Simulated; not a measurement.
# CBCl2F3: Born-Oppenheimer dynamics

Aim: follow CBCl2F3 for 20 steps with a Langevin thermostat (1000 K) and see how far bonds stretch and how energy moves between motion and potential.

The runs use an electronic-structure code, Gaussian basis; revPBE/6-31G* with D3(BJ) with three-body dispersion.

**1. The geometry**

An earlier PBE0-D4 in a triple-zeta def2 set relaxation fixed the geometry.

SMILES `FC(F)(F)B(Cl)Cl`, 7 atoms, charge 0, spin multiplicity 1.

Atoms are counted from 1 here; the program's logs count them from 0.

Bond lengths: F1–C2 1.344 Å, C2–F3 1.342 Å, C2–F4 1.336 Å, C2–B5 1.617 Å, B5–Cl6 1.724 Å, B5–Cl7 1.722 Å. Angles: F1–C2–F3 107.5°, F1–C2–F4 107.3°, F1–C2–B5 110.2°, F3–C2–F4 107.3°, F3–C2–B5 110.7°, F4–C2–B5 113.6°, C2–B5–Cl6 117.7°, C2–B5–Cl7 120.0°, Cl6–B5–Cl7 122.4°.

**2. The run**

in.yaml

```yaml
crystal:
  periodic: [false, false, false]
  atoms:
    - {symbol: F, position_ang: [-0.559012, -1.330796, 0.943648]}
    - {symbol: C, position_ang: [0.346384, -0.508107, 0.387972]}
    - {symbol: F, position_ang: [1.029753, 0.072320, 1.387141]}
    - {symbol: F, position_ang: [1.208345, -1.268611, -0.292168]}
    - {symbol: B, position_ang: [-0.393918, 0.605511, -0.521781]}
    - {symbol: Cl, position_ang: [-1.483803, 1.685603, 0.263859]}
    - {symbol: Cl, position_ang: [-0.086448, 0.676080, -2.214472]}
basis:
  gaussian: {orbitals: "6-31G*"}
hamiltonian: {xc: {name: revPBE}, dispersion: d3bjatm}
md: {timestep: 1 fs, n_steps: 20, ensemble: nvt_langevin, temperature: 1000, initial_velocities: maxwell_boltzmann, friction: 0.01, seed: 635}
```

Started as:

```sh
$ dft run in.yaml --threads 4 --pin off --events-out ev --progress --plain --max-ram 10444MiB
```

What it wrote:

```text
Functional definition: revPBE
  name "revPBE"
  cite "Zhang & Yang, Phys. Rev. Lett. 80, 890 (1998) doi:10.1103/PhysRevLett.80.890"
  cite "Perdew, Burke & Ernzerhof, Phys. Rev. Lett. 77, 3865 (1996) doi:10.1103/PhysRevLett.77.3865"
  parameter kappa = 1.245
  parameter beta = 0.06672455060314922
  exchange = pbe_x(kappa = kappa, mu = beta*pi^2/3)
  correlation = pbe_c(beta = beta)
1134 factors; their error is unknown
mean field evaluation 1: about -34900.7015 eV, gradient 3.3e1 eV
mean field evaluation 2: about -34898.7815 eV, gradient 5.0e1 eV
mean field evaluation 4: about -34902.3251 eV, gradient 1.6e0 eV
mean field evaluation 8: about -34902.3292 eV, gradient 2.8e-2 eV
mean field evaluation 16: about -34902.2538 eV, gradient 3.6e-4 eV
mean field -34902.25376067 eV, -1282.6341681075 hartree, gradient 2.3e-5 eV, S^2 0.000000; 0 other end points of the search recorded, 0 dependent functions left out
the calculation of the forces begins
reference -34902.25378562 eV, -1282.6341690243 hartree; 36, 36 occupied and 77, 77 virtual orbitals, 1134 factors
md step     0: t =     0.00 fs  T =   857.1 K  F+E_penalty+E_count = -34902.68447045 eV  E_kin = 0.775560 eV  (29 SCF iters)
these checks for a lower state are left out or cut short: starts, cluster_reference, orbital_swaps, neighbouring_geometries, increment
1134 factors; their error is unknown
mean field -34902.22201001 eV, -1282.6330012922 hartree, gradient 9.7e-6 eV, S^2 0.000000; 0 other end points of the search recorded, 0 dependent functions left out
the calculation of the forces begins
reference -34902.22203503 eV, -1282.6330022115 hartree; 36, 36 occupied and 77, 77 virtual orbitals, 1134 factors
md step     1: t =     1.00 fs  T =   704.0 K  F+E_penalty+E_count = -34902.65211938 eV  E_kin = 0.636959 eV  (29 SCF iters, 3 dispersion substeps)
these checks for a lower state are left out or cut short: starts, cluster_reference, orbital_swaps, neighbouring_geometries, increment
1134 factors; their error is unknown
mean field evaluation 32: about -34902.1694 eV, gradient 1.2e-5 eV
mean field -34902.16936302 eV, -1282.6310665507 hartree, gradient 1.2e-5 eV, S^2 0.000000; 0 other end points of the search recorded, 0 dependent functions left out
the calculation of the forces begins
reference -34902.16938810 eV, -1282.6310674725 hartree; 36, 36 occupied and 77, 77 virtual orbitals, 1134 factors
md step     2: t =     2.00 fs  T =   674.2 K  F+E_penalty+E_count = -34902.59879432 eV  E_kin = 0.610023 eV  (31 SCF iters, 3 dispersion substeps)
these checks for a lower state are left out or cut short: starts, cluster_reference, orbital_swaps, neighbouring_geometries, increment
1134 factors; their error is unknown
mean field -34902.10740545 eV, -1282.6287896523 hartree, gradient 1.2e-5 eV, S^2 0.000000; 0 other end points of the search recorded, 0 dependent functions left out
the calculation of the forces begins
reference -34902.10743060 eV, -1282.6287905765 hartree; 36, 36 occupied and 77, 77 virtual orbitals, 1134 factors
md step     3: t =     3.00 fs  T =   663.0 K  F+E_penalty+E_count = -34902.53612128 eV  E_kin = 0.599884 eV  (30 SCF iters, 3 dispersion substeps)
these checks for a lower state are left out or cut short: starts, cluster_reference, orbital_swaps, neighbouring_geometries, increment
1134 factors; their error is unknown
mean field -34902.05077318 eV, -1282.6267084547 hartree, gradient 1.2e-5 eV, S^2 0.000000; 0 other end points of the search recorded, 0 dependent functions left out
the calculation of the forces begins
reference -34902.05079839 eV, -1282.6267093811 hartree; 36, 36 occupied and 77, 77 virtual orbitals, 1134 factors
md step     4: t =     4.00 fs  T =   597.0 K  F+E_penalty+E_count = -34902.47873647 eV  E_kin = 0.540148 eV  (31 SCF iters, 3 dispersion substeps)
these checks for a lower state are left out or cut short: starts, cluster_reference, orbital_swaps, neighbouring_geometries, increment
1134 factors; their error is unknown
mean field -34902.01319832 eV, -1282.6253276040 hartree, gradient 1.1e-5 eV, S^2 0.000000; 0 other end points of the search recorded, 0 dependent functions left out
the calculation of the forces begins
reference -34902.01322358 eV, -1282.6253285323 hartree; 36, 36 occupied and 77, 77 virtual orbitals, 1134 factors
md step     5: t =     5.00 fs  T =   567.2 K  F+E_penalty+E_count = -34902.44038973 eV  E_kin = 0.513233 eV  (30 SCF iters, 3 dispersion substeps)
these checks for a lower state are left out or cut short: starts, cluster_reference, orbital_swaps, neighbouring_geometries, increment
1134 factors; their error is unknown
mean field -34902.00732268 eV, -1282.6251116782 hartree, gradient 1.1e-5 eV, S^2 0.000000; 0 other end points of the search recorded, 0 dependent functions left out
the calculation of the forces begins
reference -34902.00734798 eV, -1282.6251126079 hartree; 36, 36 occupied and 77, 77 virtual orbitals, 1134 factors
md step     6: t =     6.00 fs  T =   524.7 K  F+E_penalty+E_count = -34902.43366740 eV  E_kin = 0.474722 eV  (30 SCF iters, 3 dispersion substeps)
these checks for a lower state are left out or cut short: starts, cluster_reference, orbital_swaps, neighbouring_geometries, increment
1134 factors; their error is unknown
mean field evaluation 64: about -34902.0345 eV, gradient 2.6e-1 eV
mean field -34902.03466462 eV, -1282.6261164759 hartree, gradient 1.1e-5 eV, S^2 0.000000; 0 other end points of the search recorded, 0 dependent functions left out
the calculation of the forces begins
reference -34902.03468994 eV, -1282.6261174066 hartree; 36, 36 occupied and 77, 77 virtual orbitals, 1134 factors
md step     7: t =     7.00 fs  T =   657.8 K  F+E_penalty+E_count = -34902.46008944 eV  E_kin = 0.595164 eV  (30 SCF iters, 3 dispersion substeps)
these checks for a lower state are left out or cut short: starts, cluster_reference, orbital_swaps, neighbouring_geometries, increment
1134 factors; their error is unknown
mean field -34902.07771456 eV, -1282.6276985320 hartree, gradient 1.1e-5 eV, S^2 0.000000; 0 other end points of the search recorded, 0 dependent functions left out
the calculation of the forces begins
reference -34902.07773991 eV, -1282.6276994637 hartree; 36, 36 occupied and 77, 77 virtual orbitals, 1134 factors
md step     8: t =     8.00 fs  T =   806.1 K  F+E_penalty+E_count = -34902.50219934 eV  E_kin = 0.729419 eV  (30 SCF iters, 3 dispersion substeps)
these checks for a lower state are left out or cut short: starts, cluster_reference, orbital_swaps, neighbouring_geometries, increment
1134 factors; their error is unknown
mean field -34902.12211475 eV, -1282.6293302090 hartree, gradient 1.2e-5 eV, S^2 0.000000; 0 other end points of the search recorded, 0 dependent functions left out
the calculation of the forces begins
reference -34902.12214013 eV, -1282.6293311416 hartree; 36, 36 occupied and 77, 77 virtual orbitals, 1134 factors
md step     9: t =     9.00 fs  T =   826.1 K  F+E_penalty+E_count = -34902.54570125 eV  E_kin = 0.747458 eV  (31 SCF iters, 3 dispersion substeps)
these checks for a lower state are left out or cut short: starts, cluster_reference, orbital_swaps, neighbouring_geometries, increment
1134 factors; their error is unknown
mean field -34902.15655685 eV, -1282.6305959328 hartree, gradient 1.1e-5 eV, S^2 0.000000; 0 other end points of the search recorded, 0 dependent functions left out
the calculation of the forces begins
reference -34902.15658225 eV, -1282.6305968661 hartree; 36, 36 occupied and 77, 77 virtual orbitals, 1134 factors
md step    10: t =    10.00 fs  T =   886.1 K  F+E_penalty+E_count = -34902.57933161 eV  E_kin = 0.801728 eV  (31 SCF iters, 3 dispersion substeps)
these checks for a lower state are left out or cut short: starts, cluster_reference, orbital_swaps, neighbouring_geometries, increment
1134 factors; their error is unknown
mean field evaluation 96: about -34902.1744 eV, gradient 1.1e-5 eV
mean field -34902.17440379 eV, -1282.6312517957 hartree, gradient 1.1e-5 eV, S^2 0.000000; 0 other end points of the search recorded, 0 dependent functions left out
the calculation of the forces begins
reference -34902.17442920 eV, -1282.6312527297 hartree; 36, 36 occupied and 77, 77 virtual orbitals, 1134 factors
md step    11: t =    11.00 fs  T =   928.7 K  F+E_penalty+E_count = -34902.59646175 eV  E_kin = 0.840285 eV  (31 SCF iters, 3 dispersion substeps)
these checks for a lower state are left out or cut short: starts, cluster_reference, orbital_swaps, neighbouring_geometries, increment
1134 factors; their error is unknown
mean field -34902.16974979 eV, -1282.6310807643 hartree, gradient 1.1e-5 eV, S^2 0.000000; 0 other end points of the search recorded, 0 dependent functions left out
the calculation of the forces begins
reference -34902.16977522 eV, -1282.6310816991 hartree; 36, 36 occupied and 77, 77 virtual orbitals, 1134 factors
md step    12: t =    12.00 fs  T =   997.3 K  F+E_penalty+E_count = -34902.59107017 eV  E_kin = 0.902347 eV  (31 SCF iters, 3 dispersion substeps)
these checks for a lower state are left out or cut short: starts, cluster_reference, orbital_swaps, neighbouring_geometries, increment
1134 factors; their error is unknown
mean field -34902.14359651 eV, -1282.6301196490 hartree, gradient 1.0e-5 eV, S^2 0.000000; 0 other end points of the search recorded, 0 dependent functions left out
the calculation of the forces begins
reference -34902.14362197 eV, -1282.6301205848 hartree; 36, 36 occupied and 77, 77 virtual orbitals, 1134 factors
md step    13: t =    13.00 fs  T =  1080.6 K  F+E_penalty+E_count = -34902.56409657 eV  E_kin = 0.977783 eV  (31 SCF iters, 3 dispersion substeps)
these checks for a lower state are left out or cut short: starts, cluster_reference, orbital_swaps, neighbouring_geometries, increment
1134 factors; their error is unknown
mean field -34902.09910928 eV, -1282.6284847735 hartree, gradient 1.0e-5 eV, S^2 0.000000; 0 other end points of the search recorded, 0 dependent functions left out
the calculation of the forces begins
reference -34902.09913477 eV, -1282.6284857103 hartree; 36, 36 occupied and 77, 77 virtual orbitals, 1134 factors
md step    14: t =    14.00 fs  T =   999.3 K  F+E_penalty+E_count = -34902.51878127 eV  E_kin = 0.904143 eV  (31 SCF iters, 3 dispersion substeps)
these checks for a lower state are left out or cut short: starts, cluster_reference, orbital_swaps, neighbouring_geometries, increment
1134 factors; their error is unknown
mean field -34902.04439941 eV, -1282.6264742228 hartree, gradient 9.9e-6 eV, S^2 0.000000; 0 other end points of the search recorded, 0 dependent functions left out
the calculation of the forces begins
reference -34902.04442492 eV, -1282.6264751605 hartree; 36, 36 occupied and 77, 77 virtual orbitals, 1134 factors
md step    15: t =    15.00 fs  T =   890.9 K  F+E_penalty+E_count = -34902.46338697 eV  E_kin = 0.806104 eV  (30 SCF iters, 3 dispersion substeps)
these checks for a lower state are left out or cut short: starts, cluster_reference, orbital_swaps, neighbouring_geometries, increment
1134 factors; their error is unknown
mean field evaluation 128: about -34901.9899 eV, gradient 9.2e-5 eV
mean field -34901.98992331 eV, -1282.6244722633 hartree, gradient 9.8e-6 eV, S^2 0.000000; 0 other end points of the search recorded, 0 dependent functions left out
the calculation of the forces begins
reference -34901.98994886 eV, -1282.6244732020 hartree; 36, 36 occupied and 77, 77 virtual orbitals, 1134 factors
md step    16: t =    16.00 fs  T =   850.1 K  F+E_penalty+E_count = -34902.40841412 eV  E_kin = 0.769217 eV  (31 SCF iters, 3 dispersion substeps)
these checks for a lower state are left out or cut short: starts, cluster_reference, orbital_swaps, neighbouring_geometries, increment
1134 factors; their error is unknown
mean field -34901.93867315 eV, -1282.6225888544 hartree, gradient 9.8e-6 eV, S^2 0.000000; 0 other end points of the search recorded, 0 dependent functions left out
the calculation of the forces begins
reference -34901.93869872 eV, -1282.6225897943 hartree; 36, 36 occupied and 77, 77 virtual orbitals, 1134 factors
md step    17: t =    17.00 fs  T =   845.4 K  F+E_penalty+E_count = -34902.35663034 eV  E_kin = 0.764979 eV  (32 SCF iters, 3 dispersion substeps)
these checks for a lower state are left out or cut short: starts, cluster_reference, orbital_swaps, neighbouring_geometries, increment
1134 factors; their error is unknown
mean field -34901.88850781 eV, -1282.6207453123 hartree, gradient 9.9e-6 eV, S^2 0.000000; 0 other end points of the search recorded, 0 dependent functions left out
the calculation of the forces begins
reference -34901.88853343 eV, -1282.6207462538 hartree; 36, 36 occupied and 77, 77 virtual orbitals, 1134 factors
1134 factors; their error is unknown
mean field evaluation 160: about -34901.8885 eV, gradient 4.2e-3 eV
mean field -34901.88850781 eV, -1282.6207453123 hartree, gradient 1.3e-5 eV, S^2 0.000000; 1 other end points of the search recorded, 0 dependent functions left out
the calculation of the forces begins
reference -34901.88853343 eV, -1282.6207462538 hartree; 36, 36 occupied and 77, 77 virtual orbitals, 1134 factors
md step    18: t =    18.00 fs  T =   900.3 K  F+E_penalty+E_count = -34902.30585623 eV  E_kin = 0.814597 eV  (30 SCF iters, 3 dispersion substeps)
these checks for a lower state are left out or cut short: starts, cluster_reference, orbital_swaps, neighbouring_geometries, increment
1134 factors; their error is unknown
mean field -34901.84882497 eV, -1282.6192869947 hartree, gradient 1.0e-5 eV, S^2 0.000000; 0 other end points of the search recorded, 0 dependent functions left out
the calculation of the forces begins
reference -34901.84885063 eV, -1282.6192879380 hartree; 36, 36 occupied and 77, 77 virtual orbitals, 1134 factors
md step    19: t =    19.00 fs  T =   900.0 K  F+E_penalty+E_count = -34902.26562618 eV  E_kin = 0.814361 eV  (32 SCF iters, 3 dispersion substeps)
these checks for a lower state are left out or cut short: starts, cluster_reference, orbital_swaps, neighbouring_geometries, increment
1134 factors; their error is unknown
mean field -34901.82295688 eV, -1282.6183363601 hartree, gradient 1.0e-5 eV, S^2 0.000000; 0 other end points of the search recorded, 0 dependent functions left out
the calculation of the forces begins
reference -34901.82298260 eV, -1282.6183373054 hartree; 36, 36 occupied and 77, 77 virtual orbitals, 1134 factors
1134 factors; their error is unknown
mean field evaluation 192: about -34901.8228 eV, gradient 2.5e-1 eV
mean field -34901.82295688 eV, -1282.6183363601 hartree, gradient 1.4e-5 eV, S^2 0.000000; 1 other end points of the search recorded, 0 dependent functions left out
the calculation of the forces begins
reference -34901.82298260 eV, -1282.6183373054 hartree; 36, 36 occupied and 77, 77 virtual orbitals, 1134 factors
md step    20: t =    20.00 fs  T =   792.7 K  F+E_penalty+E_count = -34902.23927921 eV  E_kin = 0.717272 eV  (30 SCF iters, 3 dispersion substeps)
Total energy: -34902.23930493 eV, -1282.6336368686 hartree
Atom 0 at    -0.497705    -1.317176     1.137494 Å, force     0.873644     1.131345    -0.770540 eV/Å
Atom 1 at     0.345405    -0.469808     0.388871 Å, force     0.856783    -0.838671     2.104270 eV/Å
Atom 2 at     1.182147     0.258717     1.386939 Å, force    -1.496654    -1.515837    -2.238464 eV/Å
Atom 3 at     1.109799    -1.274525    -0.394232 Å, force     0.377082     0.182293     0.739314 eV/Å
Atom 4 at    -0.457653     0.542549    -0.519148 Å, force    -0.742514     1.829493    -0.677183 eV/Å
Atom 5 at    -1.502183     1.701759     0.417095 Å, force     0.675664    -0.863531    -1.200836 eV/Å
Atom 6 at    -0.173681     0.590770    -2.341337 Å, force    -0.544005     0.074907     2.043440 eV/Å
Dipole moment:    -0.103695     0.048709    -0.178444 e Å
```

It took 24 s on 4 threads of Arm Neoverse V2, shared host.

**3. The trajectory**

Step by step, with energies from the first frame:

```csv
time (fs),T (K),potential (meV),C2–F3 (Å)
0.0,857,0.0,1.342
1.0,704,32.4,1.320
2.0,674,85.7,1.301
3.0,663,148.3,1.286
4.0,597,205.7,1.276
5.0,567,244.1,1.270
6.0,525,250.8,1.271
7.0,658,224.4,1.278
8.0,806,182.3,1.290
9.0,826,138.8,1.306
10.0,886,105.1,1.324
11.0,929,88.0,1.343
12.0,997,93.4,1.363
13.0,1081,120.4,1.384
14.0,999,165.7,1.405
15.0,891,221.1,1.425
16.0,850,276.1,1.443
17.0,845,327.8,1.459
18.0,900,378.6,1.473
19.0,900,418.8,1.484
20.0,793,445.2,1.492
```

Positions (Å) and forces (eV/Å) at 20.0 fs:

```xyz
7

F    -0.498   -1.317    1.137    0.874    1.131   -0.771
C     0.345   -0.470    0.389    0.857   -0.839    2.104
F     1.182    0.259    1.387   -1.497   -1.516   -2.238
F     1.110   -1.275   -0.394    0.377    0.182    0.739
B    -0.458    0.543   -0.519   -0.743    1.829   -0.677
Cl   -1.502    1.702    0.417    0.676   -0.864   -1.201
Cl   -0.174    0.591   -2.341   -0.544    0.075    2.043
```

**4. Outcome**

| quantity | value |
| --- | --- |
| length | 20 steps of 1.0 fs |
| temperature, first and last frame | 857, 793 K |
| temperature, second half | mean 916 K, from 793 to 1081 K |
| swing of the potential | 445 meV |
| range of C2–F3 | 1.270 to 1.492 Å |

**Reading.** From 857 K at the start the temperature swings between 525 and 1081 K: with 7 atoms it has no steady value yet; energy flows between kinetic and potential parts, and any thermostat adds or takes heat. The first value differs from the one set because the log counts other degrees of freedom than the draw of velocities did. C2–F3 swings most, by 0.22 Å; no bond breaks. A run of 20 fs gives no averages.
